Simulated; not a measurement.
**An interface of Rh on InP**

Aim: for InP, relax bulk Rh, strain Rh to the base's plane, then build the interface, and read its line-up and energy.

Computed with an electronic-structure code (DFT PBE, scalar-relativistic, plane waves, PAW, unless a step's input says otherwise).

1 further run of the same task is left out (it didn't finish).

**What was measured.**

“Strong-coupling superconductivity of SrIr2 and SrRh2: Phonon engineering of metallic Ir and Rh”, 2021, arxiv:2108.03692 quotes, for a bulk crystal of Rh: lattice constant a 3.803 Å.

The results are compared with them further down.

## 1. The starting structure

Symmetry: F-43m, No. 216, cubic system. Conventional cell: a = 5.960 Å, b = 5.960 Å, c = 5.960 Å, α = 90.00°, β = 90.00°, γ = 90.00°. In (site symmetry -43m) has 4 P at 2.58 Å as nearest neighbours. P (site symmetry -43m) has 4 In at 2.58 Å as nearest neighbours.

As a file:

```cif
data_structure
_symmetry_space_group_name_H-M 'F-43m'
_symmetry_Int_Tables_number 216
_cell_length_a 5.9598
_cell_length_b 5.9598
_cell_length_c 5.9598
_cell_angle_alpha 90.000
_cell_angle_beta 90.000
_cell_angle_gamma 90.000
_cell_volume 211.69
loop_
_atom_site_label
_atom_site_type_symbol
_atom_site_symmetry_multiplicity
_atom_site_Wyckoff_symbol
_atom_site_fract_x
_atom_site_fract_y
_atom_site_fract_z
_atom_site_occupancy
In1 In 4 a 0.00000 0.00000 0.00000 1
P1 P 4 c 0.25000 0.25000 0.25000 1
```

It goes back to an entry of the Materials Project.

This cell was relaxed beforehand with the same method: volume 26.46 Å³/atom, gap on the mesh 0.44 eV.

## 2. The film's bulk: Rh

The structure is cubic, space group Fm-3m (No. 225). Conventional cell: a = 3.806 Å, b = 3.806 Å, c = 3.806 Å, α = 90.00°, β = 90.00°, γ = 90.00°. Around Rh (site symmetry m-3m) lie 12 Rh at 2.69 Å.

## 3. Quick check of gap, pressure and forces (Rh)

input.yaml

```yaml
crystal:
  lattice:
    - [0.0, 1.90298609, 1.90298609]
    - [1.90298609, 0.0, 1.90298609]
    - [1.90298609, 1.90298609, 0.0]
  atoms:
    - { symbol: Rh, position: [0.0, 0.0, 0.0] }
basis:
  ecutwfc: 420
kpoints:
  mp_grid: { grid: [8, 8, 8] }
hamiltonian:
  xc: pbe
scf:
  occupations: { method: gaussian, width: 0.1 }
output:
  forces: true
  stress: true
  eigenvalues: true
```

Launch:

```
> dft run input.yaml --threads 8 --pin off --max-ram 20480MiB --backend cpu --events-out ev --progress --plain --runs-dir out
```

The program printed, cut to the lines that bear on the results:

```text
[...]
SCF converged after 6 iterations
Free energy (F): -6402.857343 eV
[...]
E sigma→0 (E₀):  -6402.852523 eV
Entropy (-TS):   -0.009641 eV (-9.641 meV/atom)
Fermi energy:    22.359520 eV
[...]
--- Forces (eV/Å), atoms counted from 1 ---
  atom   1  Rh    -0.00000000     0.00000000    -0.00000000
[...]
--- Stress (GPa, compression-positive) ---
        5.924823       0.000000       0.000000
       -0.000000       5.924823      -0.000000
        0.000000      -0.000000       5.924823
  P = ⅓ Tr σ = 5.9248 GPa (59.248 kbar)
--- Band table (eV; the first three rows and the last of 29) ---
  k-point 0: bands = ["-56.5121", "-23.9863", "-23.9863", "-23.9863", "14.3781", "19.2720", "19.2720", "19.2720", "21.3599", "21.3599", "38.1186", "43.4521", "43.4521"]
[...]
```

Wall time 0.24 s (8 threads of Arm Neoverse V1, shared host); peak memory 0.26 GiB.

Read-out: pressure 5.9 GPa, largest force 0.00 eV/Å, gap on this mesh none (metal). The gap decides the next run's mesh: 18×18×18 points.

## 4. Relaxing cell and atoms (Rh)

input.yaml: that of step 3 with these lines changed.

```diff
@@ -10,3 +10,3 @@
 kpoints:
-  mp_grid: { grid: [8, 8, 8] }
+  mp_grid: { grid: [18, 18, 18] }
 hamiltonian:
@@ -19 +19,10 @@
   eigenvalues: true
+  write_density: true
+  write_potential: true
+  elf: true
+  volumetric_format: npy
+relax:
+  adjacent_minimum: "off"
+  f_tol: 0.005
+  max_steps: 80
+  cell: { stress_tol: 0.05 }
```

Launch:

```
> dft run input.yaml --threads 8 --pin off --max-ram 20480MiB --backend cpu --events-out ev --progress --plain --runs-dir out
```

The program printed:

```text
Warning: RAYON_NUM_THREADS=8 ignored (pool sized by the plan → 8); use --threads N
Engine: dft, aarch64-unknown-linux-gnu
Pseudopotentials: kind: paw
Pseudopotential: Rh, paw, valence charge 17, recommended cutoff 420 eV (normal), Rh.paw
Functional definition: PBE
  parameter kappa = 0.804
  parameter beta = 0.06672455060314922
  exchange = pbe_x(kappa = kappa, mu = beta*pi^2/3)
  correlation = pbe_c(beta = beta)
Crystal: 1 atoms, lattice volume = 13.783 Å³
Basis set: ecut = 420 eV, 283 PW (Γ), exchange–correlation on 36×36×36 points (8 copies of the dense FFT grid, shifted against one another)
Bands: 13, of which v1, the nominal top of the filled ones, is band 9 counted from 1 (8 counted from 0)
Symmetry: 48 space group operations
Space group: Fm-3m (ITA 225), of the structure as read, at distance tolerance 2.4e-5 Å
k-points: 195 of 5832
Non-local potential: Rh, projectors of the file, l = 0: 3, l = 1: 2, l = 2: 2, l = 3: 1
PAW form: soft (Blöchl's): semilocal exchange-correlation on the pseudo side does not see the compensation charge
PAW one-centre angular grid: Rh, 590 points (default); XC on 64 Gauss nodes
Initial density: superposition of atomic densities (neutral atoms: chi_scale 0, normalization atom), corrected by the library's trained network
Initial wavefunctions: pseudopotential atomic-orbital guess
Functional: x = pbe(κ = 0.804, μ = 0.2195149727645171), c = pbe(β = 0.06672455060314922)
SCF iter   1: F=—  HF=-6402.887931 eV  |F-HF|=—  |Δ(HF+E_count)|=         —  Δρ=2.71e-3  dr2=2.48e-4  ethr=1.77e-3  ⟨swp⟩=4.9  Hψ=14034  notcnv=0
preconditioner: auto → none  [metal: Δε(μ)=0.008 eV  Ē_g=13.993 eV  σ=0.100 eV  W_gap=0.05  n_scr=0 (ndim 8)  ℏωp=30.0 eV  f_vac=0.000  D(μ)=1.39/eV (n_scr^D=14)]
SCF iter   2: F=—  HF=-6402.888043 eV  |F-HF|=—  |Δ(HF+E_count)|=   1.12e-4  Δρ=1.40e-3  dr2=5.28e-5  ethr=1.46e-6  ⟨swp⟩=2.8  Hψ=5836  notcnv=0
SCF iter   3: F=—  HF=-6402.888073 eV  |F-HF|=—  |Δ(HF+E_count)|=   3.03e-5  Δρ=6.44e-4  dr2=1.16e-5  ethr=3.11e-7  ⟨swp⟩=2.0  Hψ=3388  notcnv=0
SCF iter   4: F=—  HF=-6402.888086 eV  |F-HF|=—  |Δ(HF+E_count)|=   1.23e-5  Δρ=6.47e-5  dr2=2.22e-7  ethr=6.84e-8  ⟨swp⟩=2.3  Hψ=3679  notcnv=0
iter 5 did not close the SCF: its close was put off for the readings that it lacked (scf_convergence_deferred on its scf_iter line)
SCF iter   5: F=-6402.888086 eV  HF=-6402.888086 eV  |F-HF|=1.30e-9  |Δ(HF+E_count)|=   4.02e-8  Δρ=1.02e-5  dr2=3.63e-9  ethr=1.30e-9  ⟨swp⟩=2.5  Hψ=3598  notcnv=0
SCF iter   6: F=-6402.888086 eV  HF=-6402.888086 eV  |F-HF|=1.07e-10  |Δ(HF+E_count)|=  8.11e-10  Δρ=1.78e-6  dr2=2.02e-10  ethr=2.13e-11  ⟨swp⟩=5.0  Hψ=13353  notcnv=0
SCF 1 converged in 6 iterations: F = -6402.888086 eV  dr2 = 2.02e-10
relax step   1: F+E_penalty+E_count = -6402.88808565 eV  Δ(F+E_penalty+E_count) = +0.000e0 eV  max|allowed force component| = 0.000e0 eV/Å  Δτ_max = 0.0000 Å  P = +5.089 GPa  Ω = 13.783 Å³  (6 SCF iters, dr2 threshold 1.00e-7 eV, accepted)
Crystal: 1 atoms, lattice volume = 14.253 Å³
Initial density: handed on by an earlier stage of this run
Initial wavefunctions: those handed on with the density
iter 1 solved again at ethr=6.95e-6 eV; its pass at ethr=3.10e-3 eV (dr2=1.18e-3 eV) is discarded
SCF iter   1: F=—  HF=-6402.889763 eV  |F-HF|=—  |Δ(HF+E_count)|=         —  Δρ=3.30e-3  dr2=1.43e-3  ethr=6.95e-6  ⟨swp⟩=1.2  Hψ=17090  notcnv=0
preconditioner: auto → none  [metal: Δε(μ)=0.004 eV  Ē_g=13.623 eV  σ=0.100 eV  W_gap=0.02  n_scr=0 (ndim 8)  ℏωp=29.5 eV  f_vac=0.000  D(μ)=1.48/eV (n_scr^D=14)]
SCF iter   2: F=—  HF=-6402.889478 eV  |F-HF|=—  |Δ(HF+E_count)|=   2.85e-4  Δρ=1.63e-3  dr2=1.73e-4  ethr=6.95e-6  ⟨swp⟩=2.3  Hψ=3677  notcnv=0
SCF iter   3: F=—  HF=-6402.889442 eV  |F-HF|=—  |Δ(HF+E_count)|=   3.61e-5  Δρ=6.67e-4  dr2=2.10e-5  ethr=1.02e-6  ⟨swp⟩=2.7  Hψ=3862  notcnv=0
SCF iter   4: F=—  HF=-6402.889451 eV  |F-HF|=—  |Δ(HF+E_count)|=   9.51e-6  Δρ=5.79e-5  dr2=1.21e-7  ethr=1.23e-7  ⟨swp⟩=1.0  Hψ=2535  notcnv=0
SCF iter   5: F=-6402.889452 eV  HF=-6402.889452 eV  |F-HF|=2.44e-10  |Δ(HF+E_count)|=   1.64e-7  Δρ=7.39e-6  dr2=1.30e-9  ethr=5.88e-10  ⟨swp⟩=7.2  Hψ=13090  notcnv=0
SCF 2 converged in 5 iterations: F = -6402.889452 eV  dr2 = 1.30e-9
relax step   2: F+E_penalty+E_count = -6402.88945163 eV  Δ(F+E_penalty+E_count) = -1.366e-3 eV  max|allowed force component| = 0.000e0 eV/Å  Δτ_max = 0.0000 Å  P = -3.633 GPa  Ω = 14.253 Å³  energy of the carried Pulay correction = -3.305e-4 eV  (5 SCF iters, dr2 threshold 1.00e-7 eV, accepted)
Crystal: 1 atoms, lattice volume = 14.053 Å³
iter 1 solved again at ethr=1.54e-6 eV; its pass at ethr=3.10e-3 eV (dr2=2.62e-4 eV) is discarded
SCF iter   1: F=—  HF=-6402.892032 eV  |F-HF|=—  |Δ(HF+E_count)|=         —  Δρ=1.41e-3  dr2=2.56e-4  ethr=1.54e-6  ⟨swp⟩=2.0  Hψ=17054  notcnv=0
preconditioner: auto → none  [metal: Δε(μ)=0.010 eV  Ē_g=13.776 eV  σ=0.100 eV  W_gap=0.06  n_scr=0 (ndim 8)  ℏωp=29.7 eV  f_vac=0.000  D(μ)=1.43/eV (n_scr^D=14)]
SCF iter   2: F=—  HF=-6402.891980 eV  |F-HF|=—  |Δ(HF+E_count)|=   5.19e-5  Δρ=6.87e-4  dr2=2.98e-5  ethr=1.50e-6  ⟨swp⟩=2.2  Hψ=3584  notcnv=0
SCF iter   3: F=—  HF=-6402.891975 eV  |F-HF|=—  |Δ(HF+E_count)|=   5.42e-6  Δρ=2.78e-4  dr2=3.59e-6  ethr=1.75e-7  ⟨swp⟩=2.6  Hψ=3918  notcnv=0
SCF iter   4: F=-6402.891975 eV  HF=-6402.891975 eV  |F-HF|=1.71e-8  |Δ(HF+E_count)|=   8.76e-7  Δρ=2.52e-5  dr2=2.06e-8  ethr=5.88e-10  ⟨swp⟩=6.1  Hψ=13592  notcnv=0
SCF 3 converged in 4 iterations: F = -6402.891975 eV  dr2 = 2.06e-8
relax step   3: F+E_penalty+E_count = -6402.89197540 eV  Δ(F+E_penalty+E_count) = -2.524e-3 eV  max|allowed force component| = 0.000e0 eV/Å  Δτ_max = 0.0000 Å  P = -0.146 GPa  Ω = 14.053 Å³  energy of the carried Pulay correction = -1.915e-4 eV  (4 SCF iters, dr2 threshold 1.00e-7 eV, accepted)
Crystal: 1 atoms, lattice volume = 14.045 Å³
iter 1 solved again at ethr=2.68e-9 eV; its pass at ethr=3.10e-3 eV (dr2=4.56e-7 eV) is discarded
SCF iter   1: F=—  HF=-6402.891983 eV  |F-HF|=—  |Δ(HF+E_count)|=         —  Δρ=7.03e-5  dr2=4.82e-7  ethr=2.68e-9  ⟨swp⟩=2.0  Hψ=16401  notcnv=0
preconditioner: auto → none  [metal: Δε(μ)=0.010 eV  Ē_g=13.786 eV  σ=0.100 eV  W_gap=0.05  n_scr=0 (ndim 8)  ℏωp=29.7 eV  f_vac=0.000  D(μ)=1.43/eV (n_scr^D=14)]
SCF iter   2: F=—  HF=-6402.891985 eV  |F-HF|=—  |Δ(HF+E_count)|=   1.85e-6  Δρ=3.76e-5  dr2=6.79e-8  ethr=2.68e-9  ⟨swp⟩=2.1  Hψ=3416  notcnv=0
SCF iter   3: F=-6402.891985 eV  HF=-6402.891985 eV  |F-HF|=5.65e-9  |Δ(HF+E_count)|=   1.49e-9  Δρ=1.68e-5  dr2=1.27e-8  ethr=3.15e-10  ⟨swp⟩=6.8  Hψ=12038  notcnv=0
SCF 4 converged in 3 iterations: F = -6402.891985 eV  dr2 = 1.27e-8
relax step   4: F+E_penalty+E_count = -6402.89198487 eV  Δ(F+E_penalty+E_count) = -9.470e-6 eV  max|allowed force component| = 0.000e0 eV/Å  Δτ_max = 0.0000 Å  P = +0.005 GPa  Ω = 14.045 Å³  energy of the carried Pulay correction = -1.857e-4 eV  (3 SCF iters, dr2 threshold 5.36e-8 eV, accepted)
Basis set: ecut = 420 eV, 283 PW (Γ), exchange–correlation on 40×40×40 points (8 copies of the dense FFT grid, shifted against one another)
Initial wavefunctions: pseudopotential atomic-orbital guess (no wavefunctions were taken with the density)
iter 1 solved again at ethr=1.79e-8 eV; its pass at ethr=3.10e-3 eV (dr2=3.03e-6 eV) is discarded
SCF iter   1: F=—  HF=-6402.892161 eV  |F-HF|=—  |Δ(HF+E_count)|=         —  Δρ=1.99e-4  dr2=1.72e-7  ethr=1.79e-8  ⟨swp⟩=3.0  Hψ=20869  notcnv=0
SCF iter   2: F=—  HF=-6402.892168 eV  |F-HF|=—  |Δ(HF+E_count)|=   6.60e-6  Δρ=9.89e-5  dr2=4.03e-8  ethr=1.01e-9  ⟨swp⟩=2.0  Hψ=4208  notcnv=0
SCF iter   3: F=—  HF=-6402.892171 eV  |F-HF|=—  |Δ(HF+E_count)|=   2.92e-6  Δρ=1.79e-5  dr2=1.31e-8  ethr=2.37e-10  ⟨swp⟩=2.2  Hψ=3267  notcnv=0
SCF iter   4: F=—  HF=-6402.892171 eV  |F-HF|=—  |Δ(HF+E_count)|=   6.74e-8  Δρ=1.58e-6  dr2=8.51e-11  ethr=7.72e-11  ⟨swp⟩=2.4  Hψ=3779  notcnv=0
SCF iter   5: F=-6402.892171 eV  HF=-6402.892171 eV  |F-HF|=1.82e-12  |Δ(HF+E_count)|=  1.49e-10  Δρ=1.36e-7  dr2=7.16e-13  ethr=1.00e-12  ⟨swp⟩=5.1  Hψ=9921  notcnv=0
SCF 5 converged in 5 iterations: F = -6402.892171 eV  dr2 = 7.16e-13
relax step   5: F+E_penalty+E_count = -6402.89217083 eV  Δ(F+E_penalty+E_count) = -1.860e-4 eV  max|allowed force component| = 0.000e0 eV/Å  Δτ_max = 0.0000 Å  P = -0.000 GPa  Ω = 14.045 Å³  stress off target by 2.58e-4 GPa  SCF on the basis re-selected at this cell (its energy is not comparable with the rows above)  (5 SCF iters)
basis re-selected at this cell: Δ(F+E_penalty+E_count) = -1.860e-4 eV, ΔP = -0.005 GPa vs the last step (what re-selecting the basis moved, of the pressure what is left beyond the Pulay correction that the steps carried, after the strain that the cell walked since its last selection, with what the two solves' SCF thresholds leave and, on support functions, any second-order correction that the steps lacked; it is no measure of the basis error at this ecutwfc). The dense FFT grid was sized anew with the basis: this SCF ran on 20×20×20 points, the steps before it on 18×18×18, so part of this shift can come from that change (see relax.cell in the input reference). This SCF's stress stands 2.58e-4 GPa from its target on what of the cell is left free (relax.cell.stress_tol is 5.00e-2 GPa) and its largest allowed force component is 0.00e0 eV/Å (relax.f_tol is 5.00e-3 eV/Å): within both
SCF converged after 5 iterations
Free energy (F): -6402.892171 eV
Harris-Foulkes:  -6402.892171 eV  (|F-HF|=1.82e-12)
Internal energy: -6402.885012 eV  (E = F + TS)
E sigma→0 (E₀):  -6402.888591 eV
Entropy (-TS):   -0.007159 eV (-7.159 meV/atom)
Fermi energy:    21.790968 eV
--- Per-component energies (eV) ---
  E_band       = -94.215342
  E_kinetic    = 572.782250
  E_local      = -1589.230300  (includes V_loc(G=0)·N_el)
  E_nonlocal   = 354.503915
  E_hartree    = 558.551536
  E_xc         = -221.765674
  E_vxc        = -278.388265  (∫ρ·V_xc dr)
  E_paw        = -3586.839682  (= ΣΔE_a)
  E_vpaw       = -270.986913  (= ΣTr[D̂ρ^β])
  E_aug_tail   = 0.000884  (compensation charges beyond the density's cutoff)
  E_ewald      = -2490.887942
  E_smearing   = -0.007159  (= −TS)
  E_closure    = -0.000000  (closes the sum)
  Σ components = -6402.892171   (vs F -6402.892171, Δ=0.00e0)
--- Forces (eV/Å), atoms counted from 1 ---
  atom   1  Rh    -0.00000000     0.00000000     0.00000000
  max |Σ_I F_I| component: 1.13e-32 eV/Å
--- Stress (GPa, compression-positive) ---
       -0.000258      -0.000000      -0.000000
       -0.000000      -0.000258       0.000000
       -0.000000       0.000000      -0.000258
  P = ⅓ Tr σ = -0.0003 GPa (-0.003 kbar)
--- Band table (eV; the first three rows and the last of 195) ---
  k-point 0: bands = ["-57.0347", "-24.5291", "-24.5291", "-24.5291", "13.9788", "18.8033", "18.8033", "18.8033", "20.8196", "20.8196", "37.6083", "42.8302", "42.8302"]
  k-point 1: bands = ["-57.0317", "-24.5503", "-24.5320", "-24.5320", "14.1010", "18.7500", "18.8509", "18.8509", "20.7933", "20.7933", "37.7795", "42.1748", "43.0036"]
  k-point 2: bands = ["-57.0228", "-24.6110", "-24.5402", "-24.5402", "14.4520", "18.6166", "18.9752", "18.9752", "20.7371", "20.7371", "38.2351", "40.7864", "43.5083"]
  k-point 194: bands = ["-56.8978", "-25.0114", "-24.9435", "-24.7865", "16.8713", "17.6766", "18.5685", "20.6906", "22.7372", "30.4951", "31.9677", "32.8407", "34.2430"]
--- Relaxed structure (4 steps of the walk, 4 accepted, 1 SCFs on fresh bases) ---
  F+E_penalty+E_count = -6402.89217083 eV   max|allowed force component| = 0.000e0 eV/Å   (the final SCF, on the basis selected at the relaxed cell)
  cell:  # Å, volume = 14.0448 Å³
    - [-3.9329902878912834e-34, 1.9149689493228712, 1.9149689493228712]
    - [1.9149689493228712, -2.9139158813121653e-34, 1.9149689493228712]
    - [1.9149689493228712, 1.9149689493228712, -3.3119918213821335e-34]
  atoms:
    - { symbol: Rh, position: [0.0, 0.0, 0.0] }
```

Wall time 2 s (8 threads of Arm Neoverse V1, shared host); peak memory 0.33 GiB.

The steps of the relaxation:

```
step  energy from step 1 (eV/cell)  largest force component (eV/Å)  pressure (GPa)  volume (Å³)
   1                        0.0000                          0.0000            5.09        13.78
   2                       -0.0014                          0.0000           -3.63        14.25
   3                       -0.0039                          0.0000           -0.15        14.05
   4                       -0.0039                          0.0000            0.00        14.04
   5                       -0.0041                          0.0000            0.00        14.04
```

Step 1 is the start. Step 5 repeats the geometry before it on a plane-wave basis chosen anew for that cell, so its energy need not be comparable with the rows above.

Lengths and angles in the start's conventional setting:

|  | before | after | change |
| --- | --- | --- | --- |
| a (Å) | 3.806 | 3.830 | +0.6 % |
| b (Å) | 3.806 | 3.830 | +0.6 % |
| c (Å) | 3.806 | 3.830 | +0.6 % |
| volume (Å³/atom) | 13.78 | 14.04 | +1.9 % |
| shortest distance (Å) | 2.691 | 2.708 | +0.6 % |
| space group (0.01 Å) | Fm-3m | Fm-3m | same |

The run keeps the 48 symmetry operations of the start, so it could not have lowered the symmetry.

Axes a, b and c in the maps are those of this run's conventional cell (a, b, c = 3.830, 3.830, 3.830 Å).

Density in a lattice plane of the grid's cell (edges 3.83 and 3.83 Å, at 0.000 of the third edge), which holds Rh.

Values in e/Å³, 12 rows by 12 columns:
```
11.13  7.93  3.14  0.65  0.28  0.19  0.18  0.19  0.28  0.65  3.14  7.93
 4.58  3.14  1.21  0.44  0.30  0.28  0.29  0.28  0.30  0.44  1.22  3.14
 0.82  0.65  0.44  0.36  0.44  0.65  0.82  0.65  0.44  0.35  0.44  0.65
 0.29  0.28  0.30  0.44  1.21  3.14  4.58  3.14  1.22  0.44  0.30  0.28
 0.18  0.19  0.28  0.65  3.14  7.93 11.13  7.93  3.14  0.65  0.28  0.19
 0.15  0.18  0.29  0.82  4.58 11.13 15.12 11.13  4.58  0.82  0.29  0.18
 0.18  0.19  0.28  0.65  3.14  7.93 11.13  7.93  3.14  0.65  0.28  0.19
 0.29  0.28  0.30  0.44  1.22  3.14  4.58  3.14  1.21  0.44  0.30  0.28
 0.82  0.65  0.44  0.35  0.44  0.65  0.82  0.65  0.44  0.36  0.44  0.65
 4.58  3.14  1.22  0.44  0.30  0.28  0.29  0.28  0.30  0.44  1.21  3.14
11.13  7.93  3.14  0.65  0.28  0.19  0.18  0.19  0.28  0.65  3.14  7.93
15.12 11.13  4.58  0.82  0.29  0.18  0.15  0.18  0.29  0.82  4.58 11.13
```
Columns run along the first of these edges and rows up along the second, over one cell in 12 and 12 even steps from the bottom left corner. Atoms in the plane (fractional): Rh at (0.00, 0.00), Rh at (0.50, 0.50).

ELF in the same plane.

Values, 12 rows by 12 columns:
```
0.77 0.73 0.55 0.27 0.21 0.20 0.19 0.20 0.21 0.27 0.55 0.73
0.65 0.55 0.35 0.23 0.24 0.21 0.20 0.21 0.24 0.24 0.35 0.55
0.32 0.27 0.23 0.27 0.23 0.27 0.32 0.27 0.24 0.27 0.24 0.27
0.20 0.21 0.24 0.23 0.35 0.55 0.65 0.55 0.35 0.24 0.24 0.21
0.19 0.20 0.21 0.27 0.55 0.73 0.77 0.73 0.55 0.27 0.21 0.20
0.18 0.19 0.20 0.32 0.65 0.77 0.77 0.77 0.65 0.32 0.20 0.19
0.19 0.20 0.21 0.27 0.55 0.73 0.77 0.73 0.55 0.27 0.21 0.20
0.20 0.21 0.24 0.24 0.35 0.55 0.65 0.55 0.35 0.23 0.24 0.21
0.32 0.27 0.24 0.27 0.24 0.27 0.32 0.27 0.23 0.27 0.23 0.27
0.65 0.55 0.35 0.24 0.24 0.21 0.20 0.21 0.24 0.23 0.35 0.55
0.77 0.73 0.55 0.27 0.21 0.20 0.19 0.20 0.21 0.27 0.55 0.73
0.77 0.77 0.65 0.32 0.20 0.19 0.18 0.19 0.20 0.32 0.65 0.77
```
Columns run along the first of these edges and rows up along the second, over one cell in 12 and 12 even steps from the bottom left corner. Atoms in the plane (fractional): Rh at (0.00, 0.00), Rh at (0.50, 0.50).

Both are smooth fields of the valence electrons: close to the nuclei they are not physical.

## 5. The same system, input altered

input.yaml

```yaml
crystal:
  lattice:
    - [0.0, 1.9149689493, 1.9149689493]
    - [1.9149689493, 0.0, 1.9149689493]
    - [1.9149689493, 1.9149689493, 0.0]
  atoms:
    - { symbol: Rh, position: [0.0, 0.0, 0.0] }
basis:
  ecutwfc: "30 meV"
kpoints:
  mp_grid: { grid: [18, 18, 18] }
hamiltonian:
  xc: pbe
scf:
  occupations: { method: gaussian, width: 0.1 }
  max_iter: 75
output:
  forces: true
  eigenvalues: true
  stress: true
```

Launch:

```
> dft run input.yaml --threads 8 --pin off --max-ram 20480MiB --backend cpu --events-out ev --progress --plain --runs-dir out
```

The program printed:

```text
Error: inconsistent input (basis.ecutwfc, kpoints): the smallest per-k basis holds n_pw = 0 plane waves (k-point 1, counted from 0 among those solved) but the deck needs at least 10 band(s) per channel, and no run solves more bands than the smallest per-k basis has plane waves; raise basis.ecutwfc until the smallest per-k basis, which caps the automatic band count, holds at least 10 plane waves
```

Wall time 0.6 s (8 threads of Arm Neoverse V1, shared host); peak memory 0.07 GiB.

## 6. Diagnosis

The run ended at the input check. The line that matters: «inconsistent input (basis.ecutwfc, kpoints): the smallest per-k basis holds n_pw = 0 plane waves (k-point 1, counted from 0 among those solved) but the deck needs at least 10 band(s) per channel ...»

Look at the input: basis.ecutwfc is 30 meV. A slip in the unit of the value. At this value the smallest basis holds 0 plane waves, fewer than the 10 bands to be solved.

The cure: set basis.ecutwfc to 420.

(Continued in part 2 of 3.)
